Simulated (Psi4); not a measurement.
# BrCl (bromine chloride) at M06-2X/def2-TZVPPD

Aim: the vertical singlet–triplet gap of BrCl (bromine chloride) at M06-2X/def2-TZVPPD, from 2 runs. 

Program for the calculation: Psi4 1.11.

**The experiment to reproduce.**

NIST CCCBDB quotes, for the gas: dipole moment 0.52 D.

The runs below are set against these values where they give the same quantity.

### Step 1. Starting point

The species is BrCl (2 atoms), meant as a singlet with charge 0. SMILES: `ClBr`. Geometry: the measured bond length.

Bond lengths: Cl1–Br2 2.136 Å.

### Step 2. The energy at M06-2X/def2-TZVPPD

brcl.py reads:

```python
import psi4

psi4.set_memory('1600 MB')
psi4.set_num_threads(1)
psi4.set_output_file('run.log', False)

m = psi4.geometry("""
0 1
Cl     0.000000     0.000000     0.000000
Br     0.000000     0.000000     2.136065
symmetry c1
""")

options = {'basis': 'def2-TZVPPD', 'puream': True, 'e_convergence': 1e-09, 'd_convergence': 1e-08, 'scf_type': 'pk', 'dft_radial_points': 99, 'dft_spherical_points': 590}
psi4.set_options(options)

result = psi4.energy('m06-2x')
print('E =', round(result, 9))
```

Launch:

```
$ python brcl.py
```

run.log, shortened:

```text
[...]
  Running in c1 symmetry.
[...]
  Nuclear repulsion =  147.402087646513593
[...]
  Multiplicity = 1
[...]
  Nalpha       = 26
  Nbeta        = 26
[...]
    Number of basis functions: 108
[...]
   @RKS iter   1: -3034.12145037333221   -1.44919e+00   1.27270e-02 DIIS/ADIIS
[...]
   @RKS iter  11: -3034.36922012100649    4.54747e-13   1.02381e-09 DIIS
[...]
    Orbital Energies [Eh]
    ---------------------
    Doubly Occupied:
       1A   -485.425290     2A   -102.689231     3A    -63.409095
       4A    -57.229699     5A    -57.225746     6A    -57.225746
       7A     -9.849746     8A     -9.075109     9A     -7.572829
      10A     -7.565494    11A     -7.565494    12A     -6.902616
      13A     -6.888100    14A     -6.888100    15A     -2.936061
      16A     -2.931026    17A     -2.931026    18A     -2.917576
      19A     -2.917574    20A     -0.993593    21A     -0.833376
      22A     -0.504271    23A     -0.458614    24A     -0.458614
      25A     -0.354627    26A     -0.354627
[...]
  @RKS Final Energy: -3034.36922012100649
   => Energetics <=
    Nuclear Repulsion Energy =            147.4020876465135927
    One-Electron Energy =               -4510.8332564769225428
    Two-Electron Energy =                1385.4314941332524995
    DFT Exchange-Correlation Energy =     -56.3695454238504539
    Empirical Dispersion Energy =           0.0000000000000000
    VV10 Nonlocal Energy =                  0.0000000000000000
    Total Energy =                      -3034.3692201210069470
[...]
 Multipole Moments:
 ------------------------------------------------------------------------------------
     Multipole            Electronic (a.u.)      Nuclear  (a.u.)        Total (a.u.)
 ------------------------------------------------------------------------------------
 L = 1.  Multiply by 2.5417464519 to convert [e a0] to [Debye]
 Dipole X            :          0.0000000            0.0000000            0.0000000
 Dipole Y            :         -0.0000000            0.0000000           -0.0000000
 Dipole Z            :          4.3435769           -4.1717849            0.1717920
 Magnitude           :                                                    0.1717920
[...]
```

The script printed:

```text
E = -3034.369220121
```

It took 11 s on 1 thread of Intel Xeon 6975P-C (Granite Rapids), shared host; peak memory 0.6 GiB.

### Step 3. The triplet

calc.dat reads:

```
memory 1600 MB

molecule geom {
  0 3
  Cl
  Br 1 r2

  r2 = 2.136065
  units angstrom
  symmetry c1
  no_reorient
  no_com
}

set reference uks
set puream true
set e_convergence 1e-09
set d_convergence 1e-08
set scf_type pk
set dft_radial_points 99
set dft_spherical_points 590
set maxiter 100

result, w = energy('m06-2x/def2-TZVPPD', return_wfn=True)
oeprop(w, 'MAYER_INDICES', 'LOWDIN_CHARGES', 'WIBERG_LOWDIN_INDICES')
```

Launch:

```
$ psi4 calc.dat calc.out -n 1
```

calc.out, shortened:

```text
[...]
  Running in c1 symmetry.
[...]
  Nuclear repulsion =  147.402087646513593
[...]
  Multiplicity = 3
[...]
  Nalpha       = 27
  Nbeta        = 25
[...]
    Number of basis functions: 108
[...]
   @UKS iter   1: -3034.00326334152851   -1.33100e+00   1.28910e-02 DIIS/ADIIS
[...]
   @UKS iter  68: -3034.26816922639091   -4.09273e-12   7.70383e-09 DIIS
[...]
   @S^2 Observed:                2.008562071E+00
[...]
    Orbital Energies [Eh]
    ---------------------
    Alpha Occupied:
       1A   -485.432064     2A   -102.674221     3A    -63.415428
       4A    -57.235895     5A    -57.234808     6A    -57.230972
       7A     -9.833802     8A     -9.084314     9A     -7.559818
      10A     -7.557915    11A     -7.548804    12A     -6.908600
      13A     -6.905412    14A     -6.894111    15A     -2.941997
      16A     -2.941269    17A     -2.933099    18A     -2.930689
      19A     -2.928827    20A     -1.014571    21A     -0.868169
      22A     -0.543961    23A     -0.484954    24A     -0.462643
      25A     -0.392688    26A     -0.367270    27A     -0.256025
    Alpha Virtual:
[...]
  @UKS Final Energy: -3034.26816922639091
   => Energetics <=
    Nuclear Repulsion Energy =            147.4020876465135927
    One-Electron Energy =               -4510.7673476734935321
    Two-Electron Energy =                1385.4694440721448245
    DFT Exchange-Correlation Energy =     -56.3723532715560296
    Empirical Dispersion Energy =           0.0000000000000000
    VV10 Nonlocal Energy =                  0.0000000000000000
    Total Energy =                      -3034.2681692263909099
  UHF NO Occupations:
  HONO-2 :   25  A 1.9974555
  HONO-1 :   26  A 1.0000000
[...]
 Multipole Moments:
 ------------------------------------------------------------------------------------
     Multipole            Electronic (a.u.)      Nuclear  (a.u.)        Total (a.u.)
 ------------------------------------------------------------------------------------
 L = 1.  Multiply by 2.5417464519 to convert [e a0] to [Debye]
 Dipole X            :         -0.0000000            0.0000000           -0.0000000
 Dipole Y            :          0.0000000            0.0000000            0.0000000
 Dipole Z            :          4.4446423           -4.1717849            0.2728574
 Magnitude           :                                                    0.2728574
[...]
```

Wall time 83 s (1 thread of Intel Xeon 6975P-C (Granite Rapids), shared host); peak memory 0.61 GiB.

### Step 4. What came out

At M06-2X/def2-TZVPPD:

| quantity | value |
| --- | --- |
| singlet: total energy | -3034.36922 Eh |
| singlet: dipole moment | 0.44 D |
| singlet: HOMO energy | -9.65 eV |
| singlet: LUMO energy | -2.37 eV |
| singlet: HOMO–LUMO gap | 7.28 eV |
| triplet: total energy | -3034.26817 Eh |
| triplet: dipole moment | 0.69 D |
| triplet: HOMO energy (highest over α and β) | -6.97 eV |
| triplet: LUMO energy (lowest over α and β) | -5.04 eV |
| triplet: ⟨S²⟩ | 2.009 |
| vertical energy of the triplet above the singlet | 2.750 eV |

At this shape the triplet lies 2.75 eV (63 kcal/mol) above the singlet. At M06-2X/def2-TZVPPD: The measured dipole moment is 0.52 D (NIST CCCBDB); the computed value is 0.08 D (16 %) too low.
